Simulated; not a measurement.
A run of the program:

File input.yaml:

```yaml
crystal:
  lattice:
    - [0.0, 3.266528, 3.266528]
    - [3.266528, 0.0, 3.266528]
    - [3.266528, 3.266528, 0.0]
  atoms:
    - { symbol: Ta, position: [0.0, 0.0, 0.0] }
    - { symbol: Ti, position: [0.5, 0.5, 0.5] }
    - { symbol: Ti, position: [0.75, 0.75, 0.75] }
    - { symbol: Ti, position: [0.25, 0.25, 0.25] }
hamiltonian:
  xc: pbesol
  pseudopotentials: { kind: paw }
  dispersion: d3bjatm
kpoints:
  mp_grid: { grid: [7, 7, 7] }
scf:
  occupations: { method: fermi_dirac, width: 0.05 }
output:
  forces: true
  stress: true
  eigenvalues: true
relax:
  f_tol: 0.01
  max_steps: 40
  cell: { stress_tol: 0.05 }
```

Potentials or basis: built-in PAW.

Command:

```bash
$ dft run input.yaml --threads 2 --pin off --max-ram 5632MiB --backend cpu --events-out ev --progress --plain --runs-dir out
```

Hardware: 2 threads of Arm Neoverse V2 (shared host).

Problem. Estimate the wall time of this run.

Solution. It took 9 s on 2 threads of Arm Neoverse V2 (shared host), peak memory 0.38 GiB. Counts: scf iterations 36, plane waves 1243, k points 20, bands 30, ion steps 6.
